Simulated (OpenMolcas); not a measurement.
**Ag⁵⁺ among point charges: CASSCF and CASPT2 levels and susceptibility**

How does a field of 5 point charges split the states of Ag⁵⁺, and what χT follows?

Method: state-averaged CASSCF and CASPT2, spin-orbit coupling by RASSI with atomic mean-field integrals. Code: OpenMolcas 26.06.

### Step 1. Starting point

```
Species                           : Ag⁵⁺ (silver, Z = 47, 42 electrons)
Basis                             : ANO-RCC-VDZP [6s5p3d1f], 43 functions
Scalar Hamiltonian                : DKH2, point nucleus
Inactive shells                   : 1s 2s 2p 3s 3p 3d 4s 4p
Active space                      : 6 electrons in 5 orbitals (4d)
Some configurations of this space : 4d6
Orbitals                          : optimised for each spin and parity, averaged over all roots
```

Outer shells as boxes (Hund's rule):

4d6
```
4d [↑↓][↑ ][↑ ][↑ ][↑ ]
```

The ion sits among 5 point charges of -1.5 e arranged as a square pyramid (C4v), 1.92 Å from the ion, with the axial distance 1.882 Å.

The work runs as a chain of OpenMolcas steps in one folder; each step below is one input file. Labels, J, g values, rates, χT and fits are worked out afterwards by a script from the matrices that RASSI stores.

### Step 2. GATEWAY and SEWARD: basis and integrals

Input file a.inp:

```
&GATEWAY
Coord
1

Ag 0.0 0.0 0.0
Basis=ANO-RCC-VDZP
Group=NoSym
NoMove
AngMom=0.0 0.0 0.0
AMFI
XField
5 Angstrom 0
1.920000 0.000000 0.000000 -1.500000
0.000000 1.920000 0.000000 -1.500000
-1.920000 0.000000 0.000000 -1.500000
0.000000 -1.920000 0.000000 -1.500000
0.000000 0.000000 1.881600 -1.500000
&SEWARD
```

The run is started by

```
> OMP_NUM_THREADS=1 MOLCAS_MEM=1689 MOLCAS_PROJECT=a pymolcas a.inp > a.log
```

The log of the run:

```text
Basis set label: AG.ANO-RCC...6S5P3D1F.

      Electronic valence basis set:
      ------------------
      Associated Effective Charge  47.000000 au
      Associated Actual Charge     47.000000 au
      Nuclear Model: Point charge

      Shell  nPrim  nBasis  Cartesian Spherical Contaminant
         s      21       6        X
         p      18       5        X
         d      13       3                 X
         f       6       1                 X
                  Relativistic Douglas-Kroll-Hess integrals:
                    - DKH order of Hamiltonian: 2
                    - DKH order of Properties : 0
                  Atomic mean-field integrals
```

### Step 3. Reference wave functions, quintets, 5 roots

Input file a.inp:

```
&RASSCF
FileOrb=start.orb
Symmetry=1
Spin=5
nActEl=6 0 0
Inactive=18
Ras2=5
CIRoot=5 5 1
SDav=5
CIMx=300
Iter=120 100
PrWF=0.3
OrbListing=Nothing
MaxOrb=0
>>> COPY $Project.JobIph JOB001
```

The run is started by

```
> OMP_NUM_THREADS=1 MOLCAS_MEM=1689 MOLCAS_PROJECT=a pymolcas a.inp > a.log
```

start.orb holds the contracted functions of the basis, ordered by shell, or the orbitals of the step before.

The log of the run, shortened:

```text
[...]
      Number of active orbitals                  5
[...]
      Spin quantum number                      2.0
[...]
      Active orbitals                            5
[...]
      Number of CSFs                             5
      Number of root(s) required                 5
[...]
      Convergence after  7 iterations
[...]
      Natural orbitals and occupation numbers for root  1
      sym 1:   1.000000   1.000000   1.000000   2.000000   1.000000
      Natural orbitals and occupation numbers for root  2
      sym 1:   1.000000   2.000000   1.000000   1.000000   1.000000
      Natural orbitals and occupation numbers for root  3
      sym 1:   1.000000   2.000000   1.000000   1.000000   1.000000
::    RASSCF root number  1 Total energy:  -5315.86921319
::    RASSCF root number  2 Total energy:  -5315.86921319
::    RASSCF root number  3 Total energy:  -5315.86374178
::    RASSCF root number  4 Total energy:  -5315.85066629
::    RASSCF root number  5 Total energy:  -5315.83102253
```

### Step 4. CASSCF: triplets, 45 roots

Input file a.inp:

```
&RASSCF
FileOrb=start.orb
Symmetry=1
Spin=3
nActEl=6 0 0
Inactive=18
Ras2=5
CIRoot=45 45 1
SDav=45
CIMx=300
Iter=120 100
PrWF=0.3
OrbListing=Nothing
MaxOrb=0
>>> COPY $Project.JobIph JOB002
```

The log of the run, shortened:

```text
[...]
      Number of active orbitals                  5
[...]
      Spin quantum number                      1.0
[...]
      Active orbitals                            5
[...]
      Number of CSFs                            45
      Number of root(s) required                45
[...]
      Convergence after  7 iterations
[...]
      Natural orbitals and occupation numbers for root  1
      sym 1:   0.259830   1.804307   1.847842   1.114706   0.973316
      Natural orbitals and occupation numbers for root  2
      sym 1:   1.804307   0.973316   1.114706   1.847842   0.259830
      Natural orbitals and occupation numbers for root  3
      sym 1:   0.380569   1.015307   1.683521   1.683521   1.237083
::    RASSCF root number  1 Total energy:  -5315.77289530
::    RASSCF root number  2 Total energy:  -5315.77289530
::    RASSCF root number  3 Total energy:  -5315.76871391
[...]
::    RASSCF root number 27 Total energy:  -5315.71569167
::    RASSCF root number 28 Total energy:  -5315.71496545
::    RASSCF root number 29 Total energy:  -5315.71352696
::    RASSCF root number 30 Total energy:  -5315.71352696
```

### Step 5. CASSCF: singlets, 50 roots

Input file a.inp:

```
&RASSCF
FileOrb=start.orb
Symmetry=1
Spin=1
nActEl=6 0 0
Inactive=18
Ras2=5
CIRoot=50 50 1
SDav=50
CIMx=300
Iter=120 100
PrWF=0.3
OrbListing=Nothing
MaxOrb=0
>>> COPY $Project.JobIph JOB003
```

The log of the run, shortened:

```text
[...]
      Number of active orbitals                  5
[...]
      Spin quantum number                      0.0
[...]
      Active orbitals                            5
[...]
      Number of CSFs                            50
      Number of root(s) required                50
[...]
      Convergence after  7 iterations
[...]
      Natural orbitals and occupation numbers for root  1
      sym 1:   0.255689   0.136509   1.874522   1.874522   1.858758
      Natural orbitals and occupation numbers for root  2
      sym 1:   0.234541   0.992451   1.877094   1.104535   1.791379
      Natural orbitals and occupation numbers for root  3
      sym 1:   0.234541   0.992451   1.104535   1.877094   1.791379
::    RASSCF root number  1 Total energy:  -5315.72777424
::    RASSCF root number  2 Total energy:  -5315.72202616
::    RASSCF root number  3 Total energy:  -5315.72202616
[...]
::    RASSCF root number 27 Total energy:  -5315.65662422
::    RASSCF root number 28 Total energy:  -5315.64159497
::    RASSCF root number 29 Total energy:  -5315.64159497
::    RASSCF root number 30 Total energy:  -5315.63482695
```

### Step 6. RASSI: spin-orbit coupling between the states

Input file a.inp:

```
&RASSI
NrOfJobIphs=3 5 45 50
1 2 3 4 5
1 2 3 4 5 6 7 8 9 10 11 12 13 14 15 16 17 18 19 20 21 22 23 24 25 26 27
28 29 30 31 32 33 34 35 36 37 38 39 40 41 42 43 44 45
1 2 3 4 5 6 7 8 9 10 11 12 13 14 15 16 17 18 19 20 21 22 23 24 25 26 27
28 29 30 31 32 33 34 35 36 37 38 39 40 41 42 43 44 45 46 47 48 49 50
IphNames
JOB001
JOB002
JOB003
EJob
SpinOrbit
DIPRint=1.0
SOCoupling=1000.0
Subsets=2
Property=9
'ANGMOM' 1 'ANGMOM' 2 'ANGMOM' 3 'MLTPL  1' 1 'MLTPL  1' 2 'MLTPL  1' 3
'AMFI' 1 'AMFI' 2 'AMFI' 3
SOProperty=3
'ANGMOM' 1 'ANGMOM' 2 'ANGMOM' 3
```

The log of the run:

```text
SPIN-FREE ENERGIES:
  (Shifted by EMIN (a.u.) =      -5315.8692131861)

 SF State       Relative EMIN(au)   Rel lowest level(eV)    D:o, cm**(-1)      L_eff

     1             0.0000000000        0.0000000000              0.0000         2.0
     2             0.0000000000        0.0000000000              0.0000         2.0
     3             0.0054714089        0.1488846217           1200.8355         2.0
     4             0.0185468964        0.5046867604           4070.5732         2.0
     5             0.0381906569        1.0392207161           8381.8803         2.0
     6             0.0963178906        2.6209433234          21139.3335         4.4
     7             0.0963178906        2.6209433234          21139.3335         4.4
     8             0.1004992790        2.7347246980          22057.0422         4.4
     9             0.1041944483        2.8352753780          22868.0381         4.5
    10             0.1065354563        2.8989774513          23381.8300         4.4
    11             0.1069474885        2.9101894178          23472.2606         4.8
    12             0.1069474885        2.9101894178          23472.2606         4.8
    13             0.1108031898        3.0151083942          24318.4892         4.6
    14             0.1108031898        3.0151083942          24318.4892         4.6
    15             0.1132367852        3.0813299006          24852.6017         4.7
    16             0.1142349018        3.1084900361          25071.6630         4.9
    17             0.1225717838        3.3353481517          26901.3971         2.8
    18             0.1225717838        3.3353481517          26901.3971         2.8
    19             0.1241556482        3.3784472991          27249.0151         3.9
    20             0.1274067521        3.4669143417          27962.5499         3.7
    21             0.1274067521        3.4669143417          27962.5499         3.7
    22             0.1285374408        3.4976819491          28210.7074         3.1
    23             0.1295134947        3.5242417283          28424.9265         2.4
    24             0.1343432744        3.6556667279          29484.9406         2.8
    25             0.1343432744        3.6556667279          29484.9406         2.8
    26             0.1396295657        3.7995140444          30645.1475         3.9
    27             0.1406885489        3.8283304445          30877.5674         4.0
    28             0.1406885489        3.8283304445          30877.5674         4.0
    29             0.1406923093        3.8284327690          30878.3927         3.7
    30             0.1410163876        3.8372513901          30949.5197         3.9
    51             0.1414389431        3.8487497106          31042.2599         5.1
    52             0.1471870221        4.0051629088          32303.8174         5.5
    53             0.1471870221        4.0051629088          32303.8174         5.5
    31             0.1505645571        4.0970703191          33045.1007         3.9
    54             0.1533694056        4.1733941335          33660.6938         5.7
    32             0.1535215210        4.1775334060          33694.0792         4.1
    33             0.1542477318        4.1972946070          33853.4641         3.8
    55             0.1542514263        4.1973951403          33854.2749         5.4
    34             0.1556862269        4.2364380521          34169.1772         3.7
    35             0.1556862269        4.2364380521          34169.1772         3.7
Eigenvalues of complex Hamiltonian:
   -----------------------------------
  (Shifted by EMIN (a.u.) =      -5315.8692131861)

 SO State       Relative EMIN(au)   Rel lowest level(eV)    D:o, cm**(-1)     J-value

     1            -0.0118371503        0.0000000000              0.0000         4.0
     2            -0.0117536848        0.0022712099             18.3185         3.8
     3            -0.0117536848        0.0022712099             18.3185         3.8
     4            -0.0114530659        0.0104514667             84.2968         3.4
     5            -0.0110735770        0.0207778864            167.5850         3.4
     6            -0.0097171980        0.0576868409            465.2757         2.5
     7            -0.0097171980        0.0576868409            465.2757         2.5
     8            -0.0004351728        0.3102636138           2502.4448         2.8
     9             0.0005139624        0.3360908985           2710.7559         2.6
    10             0.0005139624        0.3360908985           2710.7559         2.6
    11             0.0057610072        0.4788702585           3862.3491         1.9
    12             0.0060003179        0.4853822353           3914.8717         1.8
    13             0.0090003601        0.5670175415           4573.3049         1.7
    14             0.0096126653        0.5836792170           4707.6904         1.5
    15             0.0102245852        0.6003304056           4841.9913         1.4
    16             0.0102245852        0.6003304056           4841.9913         1.4
    17             0.0113903522        0.6320525416           5097.8475         1.2
    18             0.0156810757        0.7488090746           6039.5525         1.7
    19             0.0156810757        0.7488090746           6039.5525         1.7
    20             0.0173538838        0.7943285013           6406.6914         1.9
    21             0.0359375672        1.3000162908          10485.3385         2.1
    22             0.0369059413        1.3263670910          10697.8720         1.9
    23             0.0369059413        1.3263670910          10697.8720         1.9
    24             0.0391243783        1.3867338370          11184.7627         1.3
    25             0.0393077795        1.3917244386          11225.0146         1.4
    26             0.0824605384        2.5659708287          20695.9505         3.5
    27             0.0838307270        2.6032555603          20996.6721         3.8
    28             0.0838307270        2.6032555603          20996.6721         3.8
    29             0.0839494957        2.6064874197          21022.7388         3.6
    30             0.0879443996        2.7151942935          21899.5189         2.1
    31             0.0930736859        2.8547692832          23025.2671         3.2
    32             0.0941409955        2.8838122571          23259.5145         3.4
    33             0.0941409955        2.8838122571          23259.5145         3.4
    34             0.0957373579        2.9272514909          23609.8755         2.6
    35             0.0957907900        2.9287054539          23621.6025         4.2
    36             0.0966335001        2.9516367636          23806.5560         3.9
    37             0.0979737823        2.9881077002          24100.7139         4.0
    38             0.0979737823        2.9881077001          24100.7139         4.0
    39             0.0983763904        2.9990632257          24189.0762         4.3
    40             0.1006443659        3.0607779818          24686.8393         4.7
    41             0.1006443659        3.0607779818          24686.8393         4.7
Weights of the five most important spin-orbit-free states for each spin-orbit state.

 SO State  Total energy (au)           Spin-free states, spin, and weights
 -------------------------------------------------------------------------------------------------------
    1        -0.011837       3 2.0  0.4101    1 2.0  0.2757    2 2.0  0.2757   10 1.0  0.0071   30 1.0  0.0068
    2        -0.011754       2 2.0  0.5503    3 2.0  0.3419    1 2.0  0.0604    4 2.0  0.0148   30 1.0  0.0044
    3        -0.011754       1 2.0  0.5503    3 2.0  0.3419    2 2.0  0.0604    4 2.0  0.0148   30 1.0  0.0044
    4        -0.011453       2 2.0  0.3718    1 2.0  0.3718    3 2.0  0.1810    4 2.0  0.0479   22 1.0  0.0090
    5        -0.011074       2 2.0  0.3791    1 2.0  0.3791    3 2.0  0.1927    5 2.0  0.0181   19 1.0  0.0058
    6        -0.009717       1 2.0  0.4914    2 2.0  0.4333    4 2.0  0.0335    5 2.0  0.0152   22 1.0  0.0085
    7        -0.009717       2 2.0  0.4914    1 2.0  0.4333    4 2.0  0.0335    5 2.0  0.0152   22 1.0  0.0085
    8        -0.000435       2 2.0  0.4773    1 2.0  0.4773    4 2.0  0.0283   39 1.0  0.0024    6 1.0  0.0018
    9         0.000514       2 2.0  0.4597    1 2.0  0.4282    3 2.0  0.0809    4 2.0  0.0106   39 1.0  0.0029
   10         0.000514       1 2.0  0.4597    2 2.0  0.4282    3 2.0  0.0809    4 2.0  0.0106   39 1.0  0.0029
   11         0.005761       3 2.0  0.7923    2 2.0  0.0757    1 2.0  0.0757    4 2.0  0.0348   18 1.0  0.0028
   12         0.006000       3 2.0  0.7853    1 2.0  0.0920    2 2.0  0.0920    5 2.0  0.0062   18 1.0  0.0039
```

Time for these steps: 22 s (1 thread of Arm Neoverse V2, shared host).

Spin-free states:

```csv
state,degeneracy,E (cm-1),free-ion L (%)
quintet,2,0,D (100)
quintet,1,1201,D (100)
quintet,1,4071,D (100)
quintet,1,8382,D (100)
triplet,2,21139,H (69)
triplet,1,22057,H (56)
triplet,1,22868,H (72)
triplet,1,23382,H (64)
triplet,2,23472,H (82)
triplet,2,24318,H (74)
triplet,1,24853,H (67)
triplet,1,25072,H (91)
triplet,2,26901,P (47)
triplet,1,27249,F (45)
triplet,2,27963,G (38)
triplet,1,28211,F (76)
triplet,1,28425,P (73)
triplet,2,29485,F (67)
triplet,1,30645,G (97)
triplet,2,30878,G (66)
triplet,1,30878,G (53)
triplet,1,30950,F (58)
singlet,1,31042,I (55)
singlet,2,32304,I (70)
```

With spin-orbit coupling:

| E (cm-1) | Degeneracy | 2S+1 | g |
| --- | --- | --- | --- |
| 0.0 | 1 | 5 |  |
| 18.3 | 2 | 5 | 0.00 0.00 2.92 |
| 84.3 | 1 | 5 |  |
| 167.6 | 1 | 5 |  |
| 465.3 | 2 | 5 | 0.00 0.00 9.75 |
| 2502 | 1 | 5 |  |
| 2711 | 2 | 5 | 0.00 0.00 4.59 |
| 3862 | 1 | 5 |  |
| 3915 | 1 | 5 |  |
| 4573 | 1 | 5 |  |
| 4708 | 1 | 5 |  |
| 4842 | 2 | 5 | 0.00 0.00 3.98 |
| 5098 | 1 | 5 |  |
| 6040 | 2 | 5 | 0.00 0.00 5.69 |
| 6407 | 1 | 5 |  |
| 10485 | 1 | 5 |  |
| 10698 | 2 | 5 | 0.00 0.00 2.01 |
| 11185 | 1 | 5 |  |
| 11225 | 1 | 5 |  |
| 20696 | 1 | 3 |  |
| 20997 | 2 | 3 | 0.00 0.00 0.80 |
| 21023 | 1 | 3 |  |
| 21900 | 1 | 3 |  |
| 23025 | 1 | 3 |  |

The table of states holds 24 of 76 computed; the rest, higher up, is left out. Principal g values are given for doublets only; a zero marks a field direction without first-order Zeeman splitting.

Powder χT (cm³ K/mol): 0.82 at 2 K, 2.01 at 5 K, 3.39 at 10 K, 4.24 at 20 K, 4.74 at 50 K, 4.97 at 100 K, 5.07 at 150 K, 5.12 at 200 K, 5.16 at 250 K, 5.18 at 300 K.

Orbitals of the lowest block (energies include the constant potential of the surroundings):

```csv
shell,space,energy (hartree),mean occupation,⟨r²⟩ (bohr²)
1s,inactive,-942.7430,2.000,0.00127
2s,inactive,-142.6541,2.000,0.0213
2p,inactive,-127.8782,6.000,0.0169
3s,inactive,-28.1442,2.000,0.154
3p,inactive,-23.1532,6.000,0.155
3d,inactive,-15.2548,10.000,0.141
4s,inactive,-4.9347,2.000,0.940
4p,inactive,-3.3470,6.000,1.07
4d,RAS2,,6.000,1.59
```

[end of part 1 of 2]
